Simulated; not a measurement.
# HfBe2: single points about a listed cell, part 2 of 2

Aim: see how energy, forces, stress and gap of HfBe2 answer to moves of single atoms, further strains and shifts, distortions that keep the symmetry. Nothing is relaxed unless a step says so.

DFT PBEsol, scalar-relativistic, plane waves, PAW. Earlier steps stand in the parts before.

**6. A change within the space group**

Against the listed cell: strain xx, yy, zz, yz, xz, xy = -0.6, -0.6, +8.4, +0.0, +0.0, +0.0 %.

Contents of input.yaml:

```yaml
crystal:
  lattice:
    - [3.7579959695, 0.0, 0.0]
    - [-1.8789979848, 3.2545199769, 0.0]
    - [0.0, 0.0, 3.4372173758]
  atoms:
    - { symbol: Hf, position: [0.0, 0.0, 0.0] }
    - { symbol: Be, position: [0.33333333, 0.66666667, 0.5] }
    - { symbol: Be, position: [0.66666667, 0.33333333, 0.5] }
basis:
  ecutwfc: 420
kpoints:
  mp_grid: { grid: [12, 12, 14] }
hamiltonian:
  xc: pbesol
scf:
  occupations: { method: gaussian, width: 0.1 }
output:
  forces: true
  stress: true
  eigenvalues: true
  populations: true
```

The run is started by

```bash
$ dft run input.yaml --threads 1 --pin off --max-ram 1331MiB --backend cpu --events-out ev --progress --plain --runs-dir out
```

The log of the run, cut to the lines that bear on the results:

```text
Warning: RAYON_NUM_THREADS=1 ignored (pool sized by the plan → 1); use --threads N
[...]
Pseudopotentials: kind: paw
Pseudopotential: Hf, paw, valence charge 26, recommended cutoff 420 eV (normal), Hf.paw
Pseudopotential: Be, paw, valence charge 2, recommended cutoff 420 eV (normal), Be.paw
Functional definition: PBEsol
[...]
Crystal: 3 atoms, lattice volume = 42.039 Å³
Basis set: ecut = 420 eV, 851 PW (Γ), exchange–correlation on 54×54×48 points (8 copies of the dense FFT grid, shifted against one another)
Bands: 19, of which v1, the nominal top of the filled ones, is band 15 counted from 1 (14 counted from 0)
Symmetry: 24 space group operations
Space group: P6/mmm (ITA 191), of the structure as read, at distance tolerance 3.5e-5 Å
k-points: 152 of 2016
[...]
SCF iter   1: F=—  HF=-15779.032848 eV  |F-HF|=—  |Δ(HF+E_count)|=         —  Δρ=5.49e-3  dr2=2.22e-2  ethr=1.77e-3  ⟨swp⟩=5.0  Hψ=12208  notcnv=0
[...]
SCF converged after 6 iterations
Free energy (F): -15779.026815 eV
[...]
E sigma→0 (E₀):  -15779.021609 eV
Entropy (-TS):   -0.010410 eV (-3.470 meV/atom)
Fermi energy:    12.387065 eV
[...]
--- Forces (eV/Å), atoms counted from 1 ---
  atom   1  Hf    -0.00000000    -0.00000000     0.00000000
  atom   2  Be     0.00000000    -0.00000000     0.00000000
  atom   3  Be    -0.00000000     0.00000000     0.00000000
[...]
--- Stress (GPa, compression-positive) ---
       -7.016210      -0.000000       0.000000
       -0.000000      -7.016210       0.000000
        0.000000       0.000000     -15.364565
  P = ⅓ Tr σ = -9.7990 GPa (-97.990 kbar)
--- Band table (eV; the first three rows and the last of 152) ---
  k-point 0: bands = ["-49.1294", "-17.7310", "-17.7310", "-17.6280", "0.8650", "0.8873", "0.8908", "0.8908", "0.9006", "0.9006", "0.9156", "4.5896", "11.8544", "11.8544", "12.0312", "14.8817", "16.2989", "16.2989", "18.2250"]
[...]
--- Löwdin populations: 3 sites ---
  site symbol       q [e]
     0     Hf     26.7363
     1     Be      0.9874
     2     Be      0.9874
  spilling = 0.042967 (of n_electrons = 30.000000)
```

Wall time 8.8 s (1 thread of an Arm CPU, shared host); peak memory 0.37 GiB.

Site by site:

```
atom  Löwdin electrons
 Hf1             26.74
 Be2              0.99
 Be3              0.99
```

The Löwdin counts miss 1.29 of the 30 electrons, which the atomic orbitals do not span, so they are no charges.

**7. A change within the space group**

The change: strain xx, yy, zz, yz, xz, xy = +1.1, +1.1, -0.4, +0.0, +0.0, +0.0 %.

Edit input.yaml of step 6 so:

```diff
@@ -2,5 +2,5 @@
   lattice:
-    - [3.7579959695, 0.0, 0.0]
-    - [-1.8789979848, 3.2545199769, 0.0]
-    - [0.0, 0.0, 3.4372173758]
+    - [3.8201309714, 0.0, 0.0]
+    - [-1.9100654858, 3.308330467, 0.0]
+    - [0.0, 0.0, 3.1564858777]
   atoms:
```

The run is started by

```bash
$ dft run input.yaml --threads 1 --pin off --max-ram 1331MiB --backend cpu --events-out ev --progress --plain --runs-dir out
```

The log of the run, cut to the lines that bear on the results:

```text
Warning: RAYON_NUM_THREADS=1 ignored (pool sized by the plan → 1); use --threads N
[...]
[... 4 set-up lines as earlier in the session ...]
[...]
Crystal: 3 atoms, lattice volume = 39.892 Å³
Basis set: ecut = 420 eV, 767 PW (Γ), exchange–correlation on 54×54×48 points (8 copies of the dense FFT grid, shifted against one another)
Bands: 19, of which v1, the nominal top of the filled ones, is band 15 counted from 1 (14 counted from 0)
[... 2 set-up lines as earlier in the session ...]
k-points: 152 of 2016
[...]
SCF iter   1: F=—  HF=-15779.206025 eV  |F-HF|=—  |Δ(HF+E_count)|=         —  Δρ=6.42e-3  dr2=2.68e-2  ethr=1.77e-3  ⟨swp⟩=5.0  Hψ=12274  notcnv=0
[...]
SCF converged after 6 iterations
Free energy (F): -15779.198344 eV
[...]
E sigma→0 (E₀):  -15779.194035 eV
Entropy (-TS):   -0.008619 eV (-2.873 meV/atom)
Fermi energy:    13.172169 eV
[...]
--- Forces (eV/Å), atoms counted from 1 ---
  atom   1  Hf     0.00000000    -0.00000000     0.00000000
  atom   2  Be    -0.00000000     0.00000000    -0.00000000
  atom   3  Be     0.00000000    -0.00000000     0.00000000
[...]
--- Stress (GPa, compression-positive) ---
       -4.866329       0.000000       0.000000
        0.000000      -4.866329       0.000000
        0.000000       0.000000      -3.277002
  P = ⅓ Tr σ = -4.3366 GPa (-43.366 kbar)
--- Band table (eV; the first three rows and the last of 152) ---
  k-point 0: bands = ["-48.0794", "-16.7523", "-16.7523", "-16.4566", "1.9132", "1.9358", "1.9531", "1.9531", "1.9595", "1.9595", "1.9979", "5.1983", "12.0941", "12.0941", "12.7321", "17.1766", "17.7053", "17.7053", "18.6837"]
[...]
--- Löwdin populations: 3 sites ---
  site symbol       q [e]
     0     Hf     26.8344
     1     Be      0.9532
     2     Be      0.9532
  spilling = 0.041971 (of n_electrons = 30.000000)
```

It took 8.4 s on 1 thread of an Arm CPU, shared host; peak memory 0.37 GiB.

Site by site:

```
atom  Löwdin electrons
 Hf1             26.83
 Be2              0.95
 Be3              0.95
```

The Löwdin counts miss 1.26 of the 30 electrons, which the atomic orbitals do not span, so they are no charges.

**8. A change within the space group**

What differs from the listed cell: strain xx, yy, zz, yz, xz, xy = +2.5, +2.5, +4.0, +0.0, +0.0, +0.0 %.

Edit input.yaml of step 7 so:

```diff
@@ -2,5 +2,5 @@
   lattice:
-    - [3.8201309714, 0.0, 0.0]
-    - [-1.9100654858, 3.308330467, 0.0]
-    - [0.0, 0.0, 3.1564858777]
+    - [3.87281722, 0.0, 0.0]
+    - [-1.93640861, 3.3539580967, 0.0]
+    - [0.0, 0.0, 3.295773841]
   atoms:
@@ -21,2 +21 @@
   eigenvalues: true
-  populations: true
```

The run is started by

```bash
$ dft run input.yaml --threads 1 --pin off --max-ram 1331MiB --backend cpu --events-out ev --progress --plain --runs-dir out
```

The log of the run, cut to the lines that bear on the results:

```text
Warning: RAYON_NUM_THREADS=1 ignored (pool sized by the plan → 1); use --threads N
[...]
[... 4 set-up lines as earlier in the session ...]
[...]
Crystal: 3 atoms, lattice volume = 42.810 Å³
Basis set: ecut = 420 eV, 851 PW (Γ), exchange–correlation on 54×54×48 points (8 copies of the dense FFT grid, shifted against one another)
Bands: 19, of which v1, the nominal top of the filled ones, is band 15 counted from 1 (14 counted from 0)
[... 2 set-up lines as earlier in the session ...]
k-points: 152 of 2016
[...]
SCF iter   1: F=—  HF=-15779.054216 eV  |F-HF|=—  |Δ(HF+E_count)|=         —  Δρ=5.48e-3  dr2=2.20e-2  ethr=1.77e-3  ⟨swp⟩=5.0  Hψ=12307  notcnv=0
[...]
SCF iter   6: F=-15779.047906 eV  HF=-15779.047906 eV  |F-HF|=2.66e-8  |Δ(HF+E_count)|=   2.16e-7  Δρ=9.50e-6  dr2=4.15e-8  ethr=3.33e-10  ⟨swp⟩=6.2  Hψ=14194  notcnv=0
[...]
SCF converged after 6 iterations
Free energy (F): -15779.047906 eV
[...]
E sigma→0 (E₀):  -15779.044134 eV
Entropy (-TS):   -0.007544 eV (-2.515 meV/atom)
Fermi energy:    12.160200 eV
[...]
--- Forces (eV/Å), atoms counted from 1 ---
  atom   1  Hf     0.00000000     0.00000000     0.00000000
  atom   2  Be     0.00000000     0.00000000     0.00000000
  atom   3  Be    -0.00000000    -0.00000000    -0.00000000
[...]
--- Stress (GPa, compression-positive) ---
      -10.799896       0.000000       0.000000
        0.000000     -10.799896       0.000000
        0.000000       0.000000     -12.990678
  P = ⅓ Tr σ = -11.5302 GPa (-115.302 kbar)
--- Band table (eV; the first three rows and the last of 152) ---
  k-point 0: bands = ["-49.3984", "-18.0321", "-18.0321", "-17.8198", "0.5910", "0.6093", "0.6249", "0.6249", "0.6352", "0.6352", "0.6616", "4.4083", "11.3039", "11.3039", "11.8167", "15.5287", "16.2078", "16.2078", "17.4751"]
[...]
```

Wall time 7.1 s (1 thread of an Arm CPU, shared host); peak memory 0.38 GiB.

**9. A change within the space group**

The change: strain xx, yy, zz, yz, xz, xy = +2.0, +2.0, +0.5, +0.0, +0.0, +0.0 %.

Edit input.yaml of step 8 so:

```diff
@@ -2,5 +2,5 @@
   lattice:
-    - [3.87281722, 0.0, 0.0]
-    - [-1.93640861, 3.3539580967, 0.0]
-    - [0.0, 0.0, 3.295773841]
+    - [3.8567543393, 0.0, 0.0]
+    - [-1.9283771697, 3.340047234, 0.0]
+    - [0.0, 0.0, 3.1872027726]
   atoms:
```

The run is started by

```bash
$ dft run input.yaml --threads 1 --pin off --max-ram 1331MiB --backend cpu --events-out ev --progress --plain --runs-dir out
```

The log of the run, cut to the lines that bear on the results:

```text
Warning: RAYON_NUM_THREADS=1 ignored (pool sized by the plan → 1); use --threads N
[...]
[... 4 set-up lines as earlier in the session ...]
[...]
Crystal: 3 atoms, lattice volume = 41.057 Å³
Basis set: ecut = 420 eV, 827 PW (Γ), exchange–correlation on 54×54×48 points (8 copies of the dense FFT grid, shifted against one another)
Bands: 19, of which v1, the nominal top of the filled ones, is band 15 counted from 1 (14 counted from 0)
[... 2 set-up lines as earlier in the session ...]
k-points: 152 of 2016
[...]
SCF iter   1: F=—  HF=-15779.162517 eV  |F-HF|=—  |Δ(HF+E_count)|=         —  Δρ=6.11e-3  dr2=2.53e-2  ethr=1.77e-3  ⟨swp⟩=5.0  Hψ=12297  notcnv=0
[...]
SCF iter   6: F=-15779.155232 eV  HF=-15779.155232 eV  |F-HF|=4.40e-8  |Δ(HF+E_count)|=   4.01e-7  Δρ=9.89e-6  dr2=5.64e-8  ethr=3.33e-10  ⟨swp⟩=6.2  Hψ=14114  notcnv=0
[...]
SCF converged after 6 iterations
Free energy (F): -15779.155232 eV
[...]
E sigma→0 (E₀):  -15779.150863 eV
Entropy (-TS):   -0.008737 eV (-2.912 meV/atom)
Fermi energy:    12.758161 eV
[...]
--- Forces (eV/Å), atoms counted from 1 ---
  atom   1  Hf     0.00000000     0.00000000     0.00000000
  atom   2  Be     0.00000000    -0.00000000     0.00000000
  atom   3  Be    -0.00000000     0.00000000     0.00000000
[...]
--- Stress (GPa, compression-positive) ---
       -7.895735       0.000000       0.000000
        0.000000      -7.895735       0.000000
        0.000000       0.000000      -6.604129
  P = ⅓ Tr σ = -7.4652 GPa (-74.652 kbar)
--- Band table (eV; the first three rows and the last of 152) ---
  k-point 0: bands = ["-48.6131", "-17.2757", "-17.2757", "-16.9942", "1.3778", "1.3981", "1.4166", "1.4166", "1.4244", "1.4244", "1.4601", "4.8704", "11.7171", "11.7171", "12.3456", "16.6622", "17.1382", "17.1382", "18.1140"]
[...]
```

Wall time 6.9 s (1 thread of an Arm CPU, shared host); peak memory 0.38 GiB.

**10. All points side by side**

The summary covers parts 1 to 2.

```
step                                  case  energy (meV/atom)  pressure (GPa)  largest force (eV/Å)  gap on the mesh (eV)
   2               a single atom displaced               +0.0            -2.0                  0.79                  0.00
   3       a change within the space group             -12.7*            -4.3                  0.00                  0.00
   4  a distortion that keeps the symmetry              -20.5            -1.3                  0.00                  0.00
   5        a distortion of lower symmetry            +149.6*            -9.3                  1.85                  0.00
   6       a change within the space group             +42.9*            -9.8                  0.00                  0.00
   7       a change within the space group             -14.6*            -4.3                  0.00                  0.00
   8       a change within the space group             +35.4*           -11.5                  0.00                  0.00
   9       a change within the space group              -0.2*            -7.5                  0.00                  0.00
```

Energies are counted from step 2, with the smearing taken to zero; a star marks another k mesh, which can shift energies by itself, so starred rows don't rank against the others. A gap of 0.00 means none on the mesh at this level.

Among the distorted cells of the listed formula and level the largest force, 1.85 eV/Å, acts on Hf1 in step 5. The distorted cells of the listed formula and level show no gap on the mesh. The runs treat Hf without spin-orbit coupling.
